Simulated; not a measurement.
# Sn2Ir: stress in a strained cell

Sn2Ir is deformed so: zz strain of +2 %. What stress and forces result, by LAPW, PAW and all-electron datasets made for the crystal?

Method: DFT LDA, scalar-relativistic.

### 1 Starting point

The structure is cubic, space group Fm-3m (No. 225). The conventional cell has a = 6.338 Å, b = 6.338 Å, c = 6.338 Å, α = 90.00°, β = 90.00°, γ = 90.00°. Sn (site symmetry -43m) is surrounded by 4 Ir at 2.74 Å. Ir (site symmetry m-3m) has 8 Sn at 2.74 Å in its first shell of neighbours.

As a file:

```
Sn Ir
1.0
     0.00000    3.16900    3.16900
     3.16900    0.00000    3.16900
     3.16900    3.16900    0.00000
Sn Ir
2 1
Direct
  0.25000 0.25000 0.25000
  0.75000 0.75000 0.75000
  0.00000 0.00000 0.00000
```

Atoms are numbered in the order of the input: Sn1, Sn2, Ir3.

### 2 The deformed structure

Space group Fm-3m before, I4/mmm after.

### 3 LAPW, all electrons

input.yaml reads:

```yaml
crystal:
  lattice:
    - [0.0, 3.169, 3.23238]
    - [3.169, 0.0, 3.23238]
    - [3.169, 3.169, 0.0]
  atoms:
    - { symbol: Sn, position: [0.25, 0.25, 0.25] }
    - { symbol: Sn, position: [0.75, 0.75, 0.75] }
    - { symbol: Ir, position: [0.0, 0.0, 0.0] }
kpoints:
  mp_grid: { grid: [10, 10, 10] }
  band_path:
    path:
      - [0.0, 0.0, 0.0]
      - [0.0, 0.5, 0.5]
      - [0.25, 0.75, 0.5]
      - [0.0, 0.5, 0.0]
      - [0.0, 0.0, 0.0]
      - [0.5, 0.5, 0.0]
      - [0.3701460977, 0.6298539023, 0.0]
      - [-0.3701460977, 0.3701460977, 0.0]
      - [0.0, 0.0, 0.0]
    npoints: 5
scf:
  occupations: { method: fermi_dirac, width: 0.03 }
hamiltonian:
  xc: lda
  pseudopotentials: { kind: all_electron, lapw: { basis_error: 0.001 } }
output:
  forces: true
  stress: true
  eigenvalues: true
```

Command:

```sh
$ dft run input.yaml --threads 1 --pin off --max-ram 4096MiB --backend cpu --events-out ev --progress --plain --runs-dir out
```

Log, cut to the lines that bear on the results:

```text
LAPW: plane waves up to 8.393 Å⁻¹, error target 1.0e-3 eV per atom; small_component_spin mean_spin; Sn in spheres of 1.376 Å, 22 of its electrons in bands, Dirac shells []; Ir in spheres of 1.387 Å, 41 of its electrons in bands, Dirac shells []
[...]
Pseudopotentials: kind: all_electron
Pseudopotential: Sn, LAPW, valence charge 22, Koelling and Harmon's equation, gaussian nucleus
Pseudopotential: Ir, LAPW, valence charge 41, Koelling and Harmon's equation, gaussian nucleus
Functional definition: SPW92
[...]
Crystal: 3 atoms, lattice volume = 64.923 Å³
Basis set: ecut = 268.3699768103467 eV, 625 PW (Γ), FFT grids on a1−a2, a2, a3, exchange–correlation at level 2
Bands: 51, of which v1, the nominal top of the filled ones, is band 43 counted from 1 (42 counted from 0)
Symmetry: 16 space group operations
Space group: I4/mmm (ITA 139), of the structure as read, at distance tolerance 4.0e-5 Å
k-points: 102 of 1000
[...]
SCF iter   1: F=—  HF=-820646.046184 eV  |F-HF|=—  |Δ(HF+E_count)|=         —  Δρ=4.40e-2  dr2=3.18e0  ethr=3.75e-3  ⟨swp⟩=2.0  Hψ=33765  notcnv=0
[...]
the basis was enlarged: its passes take 332.3 KiB over the memory plan, 1 of 1 planned eigensolver slots
[...]
SCF iter   8: F=-820644.948238 eV  HF=-820644.948238 eV  |F-HF|=2.56e-9  |Δ(HF+E_count)|=   2.57e-7  Δρ=5.48e-6  dr2=1.10e-8  ethr=8.94e-10  ⟨swp⟩=2.0  Hψ=14854  notcnv=0
[...]
NSCF: frozen V_eff on 41 k-points
SCF converged after 8 iterations
Free energy (F): -820644.948238 eV
[...]
E sigma→0 (E₀):  -820644.945964 eV
Entropy (-TS):   -0.004548 eV (-1.516 meV/atom)
Fermi energy:    17.896267 eV
[...]
--- Forces (eV/Å), atoms counted from 1 ---
  atom   1  Sn     0.00000000    -0.00000000    -0.00000000
  atom   2  Sn    -0.00000000     0.00000000     0.00000000
  atom   3  Ir     0.00000000     0.00000000     0.00000000
[...]
--- Stress (GPa, compression-positive) ---
       -4.040166       0.000000      -0.000000
        0.000000      -4.040166      -0.000000
       -0.000000      -0.000000      -5.458778
  P = ⅓ Tr σ = -4.5130 GPa (-45.130 kbar)
--- Band table (eV; the first three rows and the last of 102) ---
[...]
```

Wall time 82 s (1 thread of Arm Neoverse V2, shared host); peak memory 0.85 GiB.

In short: pressure -4.51 GPa; no gap.

### 4 Frozen-core PAW

input.yaml reads:

```yaml
crystal:
  lattice:
    - [0.0, 3.169, 3.23238]
    - [3.169, 0.0, 3.23238]
    - [3.169, 3.169, 0.0]
  atoms:
    - { symbol: Sn, position: [0.25, 0.25, 0.25] }
    - { symbol: Sn, position: [0.75, 0.75, 0.75] }
    - { symbol: Ir, position: [0.0, 0.0, 0.0] }
kpoints:
  mp_grid: { grid: [10, 10, 10] }
scf:
  occupations: { method: fermi_dirac, width: 0.03 }
hamiltonian:
  xc: lda
  pseudopotentials: { kind: paw }
output:
  forces: true
  stress: true
  eigenvalues: true
  efg: { contact_densities: true }
```

Command:

```sh
$ dft run input.yaml --threads 1 --pin off --max-ram 4096MiB --backend cpu --events-out ev --progress --plain --runs-dir out
```

Log, cut to the lines that bear on the results:

```text
Sn, Ir: output.efg is read without spin–orbit coupling, which moves field gradients at and beside such atoms by some per cent and up to a factor of two; PAW files take it under magnetization.noncollinear and magnetization.spin_orbit
[...]
Pseudopotentials: kind: paw
Pseudopotential: Sn, paw, valence charge 14, recommended cutoff 420 eV (normal)
Pseudopotential: Ir, paw, valence charge 17, recommended cutoff 420 eV (normal)
[... 1 set-up line as earlier in the session ...]
[...]
Crystal: 3 atoms, lattice volume = 64.923 Å³
Basis set: ecut = 420 eV, 1267 PW (Γ)
Bands: 27, of which v1, the nominal top of the filled ones, is band 23 counted from 1 (22 counted from 0)
[... 2 set-up lines as earlier in the session ...]
k-points: 102 of 1000
[...]
  atom   2  Sn    -0.00000000     0.00000000     0.00000000
  atom   3  Ir     0.00000000     0.00000000     0.00000000
[...]
--- Stress (GPa, compression-positive) ---
       -4.034297      -0.000000      -0.000000
       -0.000000      -4.034297       0.000000
        0.000000       0.000000      -5.452620
  P = ⅓ Tr σ = -4.5071 GPa (-45.071 kbar)
--- PAW observables at the nuclei: V_zz in 10²¹ V/m², potentials from the cell's mean, atoms counted from 1 ---
  atom   1  Sn V_zz =    -0.831298   η = 0.0000   by run symmetry: allowed
            electrostatic potential = -8178.891582 V   contact ρ = 1231437.077104 e/Å³
  atom   2  Sn V_zz =    -0.831298   η = 0.0000   by run symmetry: allowed
            electrostatic potential = -8178.891582 V   contact ρ = 1231437.077104 e/Å³
  atom   3  Ir V_zz =    -0.463484   η = 0.0000   by run symmetry: allowed
            electrostatic potential = -15785.923975 V   contact ρ = 11123741.125420 e/Å³
--- Band table (eV; the first three rows and the last of 102) ---
[... band rows left out ...]
[...]
```

Run time: 11 s. Hardware: 1 thread of Arm Neoverse V2, shared host; peak memory 0.47 GiB.

This run gives: pressure -4.51 GPa; no gap; Vzz Sn1 -0.83 (η = 0.00), Ir3 -0.46 (η = 0.00) (10²¹ V/m²).

### 5 All-electron PAW on datasets made for the crystal

Edit input.yaml of step 4 so:

```diff
@@ -15,3 +15,3 @@
   xc: lda
-  pseudopotentials: { kind: paw }
+  pseudopotentials: { kind: all_electron, datasets: crystal }
 output:
```

Command:

```sh
$ dft run input.yaml --threads 1 --pin off --max-ram 4096MiB --backend cpu --events-out ev --progress --plain --runs-dir out
```

Log, cut to the lines that bear on the results:

```text
[...]
Sn, Ir: output.efg is read without spin–orbit coupling, which moves field gradients at and beside such atoms by some per cent and up to a factor of two; PAW files take it under magnetization.noncollinear and magnetization.spin_orbit
[...]
[... 1 set-up line as earlier in the session ...]
Pseudopotential: Sn, paw, valence charge 22, recommended cutoff 260 eV (normal), Koelling and Harmon's equation, gaussian nucleus
Pseudopotential: Ir, paw, valence charge 17, recommended cutoff 260 eV (normal), Koelling and Harmon's equation, gaussian nucleus
[... 1 set-up line as earlier in the session ...]
[...]
Crystal: 3 atoms, lattice volume = 64.923 Å³
Basis set: ecut = 260 eV, 609 PW (Γ)
Bands: 37, of which v1, the nominal top of the filled ones, is band 31 counted from 1 (30 counted from 0)
[... 2 set-up lines as earlier in the session ...]
[...]
  atom   1  Sn     0.00000000     0.00000000    -0.00000000
  atom   2  Sn    -0.00000000     0.00000000     0.00000000
  atom   3  Ir     0.00000000    -0.00000000    -0.00000000
[...]
--- Stress (GPa, compression-positive) ---
       -4.042122      -0.000000      -0.000000
       -0.000000      -4.042122      -0.000000
       -0.000000      -0.000000      -5.460566
  P = ⅓ Tr σ = -4.5149 GPa (-45.149 kbar)
--- PAW observables at the nuclei: V_zz in 10²¹ V/m², potentials from the cell's mean, atoms counted from 1 ---
  atom   1  Sn V_zz =    -0.832507   η = 0.0000   by run symmetry: allowed
            electrostatic potential = -8174.828506 V   contact ρ = 1231319.528643 e/Å³
  atom   2  Sn V_zz =    -0.832507   η = 0.0000   by run symmetry: allowed
            electrostatic potential = -8174.828506 V   contact ρ = 1231319.528643 e/Å³
  atom   3  Ir V_zz =    -0.432957   η = 0.0000   by run symmetry: allowed
            electrostatic potential = -15779.477504 V   contact ρ = 11117164.766379 e/Å³
--- Band table (eV; the first three rows and the last of 102) ---
[...]
```

Wall time 40 s (1 thread of Arm Neoverse V2, shared host); peak memory 0.94 GiB.

Result: pressure -4.51 GPa; no gap; Vzz Sn1 -0.83 (η = 0.00), Ir3 -0.43 (η = 0.00) (10²¹ V/m²).

### 6 Stress and forces compared

Stress (GPa, compression positive):

```csv
method,xx,yy,zz,yz,xz,xy
LAPW,-4.04,-4.04,-5.46,0.00,0.00,0.00
PAW,-4.03,-4.03,-5.45,0.00,0.00,0.00
crystal datasets,-4.04,-4.04,-5.46,0.00,0.00,0.00
```

```
          method  pressure (GPa)  Vzz Sn1 (10²¹ V/m²)  Vzz Ir3 (10²¹ V/m²)  SCF cycles, by the record's count
            LAPW           -4.51                    –                    –                                  8
             PAW           -4.51                -0.83                -0.46                                  6
crystal datasets           -4.51                -0.83                -0.43                                 12
```

### 7 What came out

| quantity | value |
| --- | --- |
| pressure | LAPW -4.51, PAW -4.51, crystal datasets -4.51 GPa |
| largest shear or deviatoric stress (LAPW) | 0.95 GPa |

The largest part of the stress beyond the pressure is 0.95 GPa in size, in the zz component; the atoms are carried along and not relaxed. No run of the undeformed cell stands beside it, so pressure and stress hold what the given cell had before the change, as far as its symmetry allows. PAW: stress within 0.01 GPa of LAPW. Crystal datasets: stress within 0.01 GPa of LAPW. Spin-orbit coupling is left out, though the cell holds Ir; in elements this heavy it can shift bands and gaps by tenths of an eV.
